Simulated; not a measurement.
# V in [Ar] 3d3 4s2: an all-electron calculation

Aim: the levels, the sizes of the orbitals and the parts of the energy of neutral vanadium.

The numbers are computed with a radial shooting solver on a logarithmic mesh, Libxc functionals (non-relativistic Kohn-Sham, r2SCAN, spin-polarised, spherical densities, point nucleus; open shells are filled with parallel spins first), except any that are marked as measured or tabulated.

### Step 1. Starting point

```
element       : vanadium (Z = 23)
charge        : 0
electrons     : 23
configuration : [Ar] 3d3 4s2
```

Outer shells as boxes (Hund's rule):

V
```
[Ar] core
3d [↑ ][↑ ][↑ ][  ][  ]
4s [↑↓]
```

### Step 2. Self-consistent calculation

Input:

```text
Z 23
configuration [Ar] 3d3 4s2 4p0 5s0
relativity non-relativistic
functional r2scan,r2scan
spin polarised
nucleus point
```

The run is started by

```bash
$ python run_ks.py task.json out
```

The same process makes all the runs of this session.

Q: Predict the outcome of this run.

**Answer**, as computed:

```
                        quantity                     value
                    total energy        -943.82372 hartree
exchange-correlation share of it                    4.78 %
                            −T/E                    0.9991
          highest occupied level        4s down, -4.325 eV
    most extended occupied level  4s down, <r> = 3.62 bohr
 radius at density 0.001 e/bohr³                 4.78 bohr
    maxima of the radial density                         3
         ionisation energy, NIST           6.746 (exp.) eV
```

What this shows: 4 principal shells are occupied and 3 maxima appear in the radial density; where shells overlap, one shows as a shoulder or not at all. −T/E = 0.9991, near the virial value of 1. The top level binds by 4.325 eV, 64 % of the NIST ionisation energy of 6.746 eV; the potential of a semilocal functional falls off too fast, so its top eigenvalue is too shallow. Open shells are spherical and high-spin; term and fine-structure splittings are not resolved.

**Sources of the measured values.**

NIST reports: ionisation energy of V 6.74619 eV.

Cost: the run behind this took 0.27 s of wall time on one thread of Intel Xeon Platinum 8488C. The host was shared with other jobs, which can slow a run.
